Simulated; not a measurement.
# BGeCl (singlet): correlated methods under varied settings

Aim: run BGeCl (singlet) at one geometry under a spread of methods and options, and see what each costs and gives.

Computed with an electronic-structure code, Gaussian basis. Level: the settings change from run to run.

26 further runs of the same task are left out: 15 that didn't finish, 11 set aside as unsound or not needed.

### 1 The system

The geometry is a PBE0/def2-TZVP stationary point (not a proven minimum) of the parent state, kept for this charge and spin. No spin-orbit coupling is included. The filled d shell of Ge may be among the frozen orbitals whatever the setting's name suggests; the logs give the count.

3 atoms, charge 0, spin multiplicity 1.

Atoms are counted from 1 here; the program's logs count them from 0.

Bond lengths: Cl1–B2 1.692 Å, B2–Ge3 1.952 Å. Angles: Cl1–B2–Ge3 180.0°.

### 2 CCSD(T) on RHF/6-31G*

in.yaml reads:

```yaml
crystal:
  periodic: [false, false, false]
  atoms:
    - {symbol: Cl, position_ang: [0.000000, 0.000000, -1.778800]}
    - {symbol: B, position_ang: [0.000000, 0.000000, -0.086600]}
    - {symbol: Ge, position_ang: [0.000000, 0.000000, 1.865400]}
basis:
  gaussian: {orbitals: "6-31G*"}
magnetization: {spin_polarized: false}
correlation: {method: ccsd_t, electrons: valence, diis_vectors: 12}
scf: {lower_state_search: light}
output: {forces: true}
```

Started as:

```sh
$ dft run in.yaml --threads 1 --pin off --events-out ev --progress --plain --max-ram 2393MiB
```

What it wrote:

```text
Functional definition: HF
  name "HF"
  cite "Fock, Z. Phys. 61, 126 (1930) doi:10.1007/BF01340294"
  parent pbe
  exchange = exact_x
  correlation = 0
617 factors; integrals over basis functions are off by at most 6.5e-4 eV
mean field evaluation 1: about -69637.7951 eV, gradient 1.2e1 eV
mean field evaluation 2: about -69637.8223 eV, gradient 1.3e1 eV
mean field evaluation 4: about -69638.6160 eV, gradient 2.1e0 eV
mean field evaluation 8: about -69638.6619 eV, gradient 1.2e-1 eV
mean field evaluation 16: about -69638.4325 eV, gradient 6.3e0 eV
mean field evaluation 32: about -69638.0717 eV, gradient 8.7e0 eV
mean field evaluation 64: about -69638.6622 eV, gradient 1.6e-3 eV
mean field -69638.66218779 eV, -2559.1736326205 hartree, gradient 1.7e-6 eV, S^2 0.000000; 3 other end points of the search recorded, 0 dependent functions left out; unrestricted orbitals would lower it
15 core orbitals not correlated: weight in the atoms' cores, before any rotation towards them, 1.000 or more for the frozen orbitals, at most 0.000 for the correlated occupied ones
reference -69638.66218779 eV, -2559.1736326205 hartree; 12, 12 occupied and 42, 42 virtual orbitals, 617 factors
second order -12.02612275 eV of doubles, -0.00000000 eV of singles
cycle   1  -12.01664485 eV  change    9.5e-3 eV  update   1.0e-1
cycle   2  -12.46689561 eV  change   -4.5e-1 eV  update   3.8e-2
cycle   3  -12.54299939 eV  change   -7.6e-2 eV  update   2.1e-2
cycle   4  -12.52855512 eV  change    1.4e-2 eV  update   7.6e-3
cycle   5  -12.53624073 eV  change   -7.7e-3 eV  update   4.4e-3
cycle   6  -12.53626974 eV  change   -2.9e-5 eV  update   3.0e-3
cycle   7  -12.53556894 eV  change    7.0e-4 eV  update   1.7e-3
cycle   8  -12.53670112 eV  change   -1.1e-3 eV  update   7.9e-4
cycle   9  -12.53663327 eV  change    6.8e-5 eV  update   3.1e-4
cycle  10  -12.53653803 eV  change    9.5e-5 eV  update   1.1e-4
cycle  11  -12.53655648 eV  change   -1.8e-5 eV  update   3.3e-5
cycle  12  -12.53657188 eV  change   -1.5e-5 eV  update   9.7e-6
cycle  13  -12.53657025 eV  change    1.6e-6 eV  update   3.4e-6
perturbative correction -0.41942113 eV, -0.0154134424 hartree
the calculation of the forces begins
Total energy: -69651.61817917 eV, -2559.6497565222 hartree
Atom 0 at     0.000000     0.000000    -1.778800 Å, force     0.000000    -0.000000    -0.172405 eV/Å
Atom 1 at     0.000000     0.000000    -0.086600 Å, force    -0.000000    -0.000000    -0.387905 eV/Å
Atom 2 at     0.000000     0.000000     1.865400 Å, force    -0.000000     0.000000     0.560310 eV/Å
Dipole moment:    -0.000000    -0.000000    -0.213567 e Å
```

Run time: 22 s. Hardware: 1 thread of AMD EPYC, shared host.

From the report: correlation -12.9560 eV; T1 0.015; largest double amplitude 0.15.

### 3 CCSD on RHF/def2-SVPD

in.yaml reads:

```yaml
crystal:
  periodic: [false, false, false]
  atoms:
    - {symbol: Cl, position_ang: [0.000000, 0.000000, -1.778800]}
    - {symbol: B, position_ang: [0.000000, 0.000000, -0.086600]}
    - {symbol: Ge, position_ang: [0.000000, 0.000000, 1.865400]}
basis:
  gaussian: {orbitals: def2-SVPD}
magnetization: {spin_polarized: false}
hamiltonian: {pseudopotentials: {relativity: scalar}}
correlation: {method: ccsd, electrons: outside_noble_gas}
scf: {lower_state_search: off}
```

Launched as before.

What it wrote:

```text
Functional definition: HF
  name "HF"
  cite "Fock, Z. Phys. 61, 126 (1930) doi:10.1007/BF01340294"
  parent pbe
  exchange = exact_x
  correlation = 0
these checks for a lower state are left out or cut short: stability, starts, cluster_reference, orbital_swaps, neighbouring_geometries, increment
809 factors; integrals over basis functions are off by at most 1.0e-3 eV
mean field evaluation 1: about -70135.0783 eV, gradient 1.1e1 eV
mean field evaluation 2: about -70135.1475 eV, gradient 1.1e1 eV
mean field evaluation 4: about -70135.8423 eV, gradient 2.1e0 eV
mean field evaluation 8: about -70135.8800 eV, gradient 2.8e-1 eV
mean field evaluation 16: about -70135.8813 eV, gradient 4.7e-6 eV
mean field -70135.88128343 eV, -2577.4460973581 hartree, gradient 4.7e-6 eV, S^2 0.000000; 0 other end points of the search recorded, 0 dependent functions left out
20 core orbitals not correlated: weight in the atoms' cores, before any rotation towards them, 1.000 or more for the frozen orbitals, at most 0.000 for the correlated occupied ones
reference -70135.88128343 eV, -2577.4460973581 hartree; 7, 7 occupied and 58, 58 virtual orbitals, 809 factors
second order -7.82490386 eV of doubles, -0.00000000 eV of singles
cycle   1  -8.40042851 eV  change   -5.8e-1 eV  update   9.4e-2
cycle   2  -8.70643902 eV  change   -3.1e-1 eV  update   3.7e-2
cycle   3  -8.78571728 eV  change   -7.9e-2 eV  update   2.0e-2
cycle   4  -8.78332841 eV  change    2.4e-3 eV  update   7.7e-3
cycle   5  -8.78427222 eV  change   -9.4e-4 eV  update   4.4e-3
cycle   6  -8.78514694 eV  change   -8.7e-4 eV  update   3.0e-3
cycle   7  -8.78560767 eV  change   -4.6e-4 eV  update   1.7e-3
cycle   8  -8.78622395 eV  change   -6.2e-4 eV  update   7.2e-4
cycle   9  -8.78619896 eV  change    2.5e-5 eV  update   2.8e-4
cycle  10  -8.78608919 eV  change    1.1e-4 eV  update   1.0e-4
cycle  11  -8.78612687 eV  change   -3.8e-5 eV  update   3.9e-5
cycle  12  -8.78613253 eV  change   -5.7e-6 eV  update   1.4e-5
Total energy: -70144.66741596 eV, -2577.7689817732 hartree
Relativity: scalar
Checks for a lower state left out: stability, starts, cluster_reference, orbital_swaps, neighbouring_geometries, increment
```

Wall time 3.8 s (1 thread of AMD EPYC, shared host).

From the report: correlation -8.7861 eV; T1 0.018; largest double amplitude 0.13.

### 4 CCSD(T) on RHF/cc-pVDZ

in.yaml reads:

```yaml
crystal:
  periodic: [false, false, false]
  atoms:
    - {symbol: Cl, position_ang: [0.000000, 0.000000, -1.778800]}
    - {symbol: B, position_ang: [0.000000, 0.000000, -0.086600]}
    - {symbol: Ge, position_ang: [0.000000, 0.000000, 1.865400]}
basis:
  gaussian: {orbitals: cc-pVDZ}
magnetization: {spin_polarized: false}
hamiltonian: {pseudopotentials: {relativity: none}}
correlation: {method: ccsd_t, electrons: outside_noble_gas}
accuracy: high
```

Launched as before.

What it wrote:

```text
Functional definition: HF
  name "HF"
  cite "Fock, Z. Phys. 61, 126 (1930) doi:10.1007/BF01340294"
  parent pbe
  exchange = exact_x
  correlation = 0
1156 factors; integrals over basis functions are off by at most 4.4e-9 eV
mean field evaluation 1: about -69645.3828 eV, gradient 1.0e1 eV
mean field evaluation 2: about -69645.5552 eV, gradient 1.1e1 eV
mean field evaluation 4: about -69646.2453 eV, gradient 2.0e0 eV
mean field evaluation 8: about -69646.2864 eV, gradient 2.4e-1 eV
mean field evaluation 16: about -69646.2875 eV, gradient 1.6e-8 eV
mean field evaluation 32: about -69646.2875 eV, gradient 1.8e-3 eV
mean field evaluation 64: about -69646.2824 eV, gradient 5.8e-1 eV
mean field -69646.28753706 eV, -2559.4538590378 hartree, gradient 2.3e-8 eV, S^2 0.000000; 2 other end points of the search recorded, 0 dependent functions left out; unrestricted orbitals would lower it
20 core orbitals not correlated: weight in the atoms' cores, before any rotation towards them, 1.000 or more for the frozen orbitals, at most 0.000 for the correlated occupied ones
reference -69646.28753706 eV, -2559.4538590378 hartree; 7, 7 occupied and 32, 32 virtual orbitals, 1156 factors
second order -7.40498787 eV of doubles, -0.00000000 eV of singles
cycle   1  -8.00076256 eV  change   -6.0e-1 eV  update   9.5e-2
cycle   2  -8.30435879 eV  change   -3.0e-1 eV  update   3.7e-2
cycle   3  -8.38206303 eV  change   -7.8e-2 eV  update   2.0e-2
cycle   4  -8.38029716 eV  change    1.8e-3 eV  update   7.8e-3
cycle   5  -8.38132858 eV  change   -1.0e-3 eV  update   4.5e-3
cycle   6  -8.38241799 eV  change   -1.1e-3 eV  update   3.1e-3
cycle   7  -8.38282847 eV  change   -4.1e-4 eV  update   1.7e-3
cycle   8  -8.38343855 eV  change   -6.1e-4 eV  update   7.3e-4
cycle   9  -8.38343147 eV  change    7.1e-6 eV  update   2.9e-4
cycle  10  -8.38332383 eV  change    1.1e-4 eV  update   1.0e-4
cycle  11  -8.38335693 eV  change   -3.3e-5 eV  update   3.5e-5
cycle  12  -8.38335961 eV  change   -2.7e-6 eV  update   1.3e-5
cycle  13  -8.38337060 eV  change   -1.1e-5 eV  update   4.9e-6
cycle  14  -8.38337128 eV  change   -6.8e-7 eV  update   2.1e-6
cycle  15  -8.38336988 eV  change    1.4e-6 eV  update   8.8e-7
cycle  16  -8.38336926 eV  change    6.2e-7 eV  update   3.9e-7
cycle  17  -8.38336933 eV  change   -7.0e-8 eV  update   1.5e-7
cycle  18  -8.38336938 eV  change   -5.1e-8 eV  update   5.7e-8
cycle  19  -8.38336939 eV  change   -1.1e-8 eV  update   5.4e-8
cycle  20  -8.38336948 eV  change   -9.5e-8 eV  update   1.7e-7
cycle  21  -8.38336944 eV  change    4.4e-8 eV  update   9.7e-8
cycle  22  -8.38336947 eV  change   -2.6e-8 eV  update   7.1e-8
cycle  23  -8.38336949 eV  change   -1.9e-8 eV  update   5.2e-8
cycle  24  -8.38336951 eV  change   -2.6e-8 eV  update   3.8e-8
cycle  25  -8.38336953 eV  change   -2.1e-8 eV  update   1.6e-8
cycle  26  -8.38336953 eV  change   -1.3e-9 eV  update   4.0e-9
cycle  27  -8.38336953 eV  change  -4.2e-10 eV  update   1.6e-9
perturbative correction -0.32765664 eV, -0.0120411594 hartree
Total energy: -69654.99856324 eV, -2559.7739833452 hartree
```

It took 9.5 s on 1 thread of AMD EPYC, shared host.

From the report: correlation -8.7110 eV; T1 0.018; largest double amplitude 0.15.

### 5 HF/def2-SVP

in.yaml reads:

```yaml
crystal:
  periodic: [false, false, false]
  atoms:
    - {symbol: Cl, position_ang: [0.000000, 0.000000, -1.778800]}
    - {symbol: B, position_ang: [0.000000, 0.000000, -0.086600]}
    - {symbol: Ge, position_ang: [0.000000, 0.000000, 1.865400]}
basis:
  gaussian: {orbitals: def2-SVP}
magnetization: {spin_polarized: false}
hamiltonian: {xc: hf}
scf: {lower_state_search: light}
output: {forces: true, orbitals: {seedname: orbitals}}
```

Launched as before.

What it wrote:

```text
Functional definition: HF
  name "HF"
  cite "Fock, Z. Phys. 61, 126 (1930) doi:10.1007/BF01340294"
  parent pbe
  exchange = exact_x
  correlation = 0
620 factors; integrals over basis functions are off by at most 1.3e-3 eV
mean field evaluation 1: about -69634.5144 eV, gradient 1.0e1 eV
mean field evaluation 2: about -69634.5838 eV, gradient 1.1e1 eV
mean field evaluation 4: about -69635.2369 eV, gradient 2.0e0 eV
mean field evaluation 8: about -69635.2718 eV, gradient 2.8e-1 eV
mean field evaluation 16: about -69634.5807 eV, gradient 1.1e1 eV
mean field -69635.27278471 eV, -2559.0490743548 hartree, gradient 5.5e-5 eV, S^2 0.000000; 0 other end points of the search recorded, 0 dependent functions left out
the calculation of the forces begins
reference -69635.27278471 eV, -2559.0490743548 hartree; 27, 27 occupied and 37, 37 virtual orbitals, 620 factors
Total energy: -69635.27278471 eV, -2559.0490743548 hartree
Atom 0 at     0.000000     0.000000    -1.778800 Å, force     0.000000     0.000000    -0.388413 eV/Å
Atom 1 at     0.000000     0.000000    -0.086600 Å, force    -0.000000    -0.000000     0.182334 eV/Å
Atom 2 at     0.000000     0.000000     1.865400 Å, force     0.000000     0.000000     0.206079 eV/Å
Dipole moment:    -0.000000     0.000000    -0.243867 e Å
```

Wall time 2.1 s (1 thread of AMD EPYC, shared host).

(Continued in part 2 of 2.)
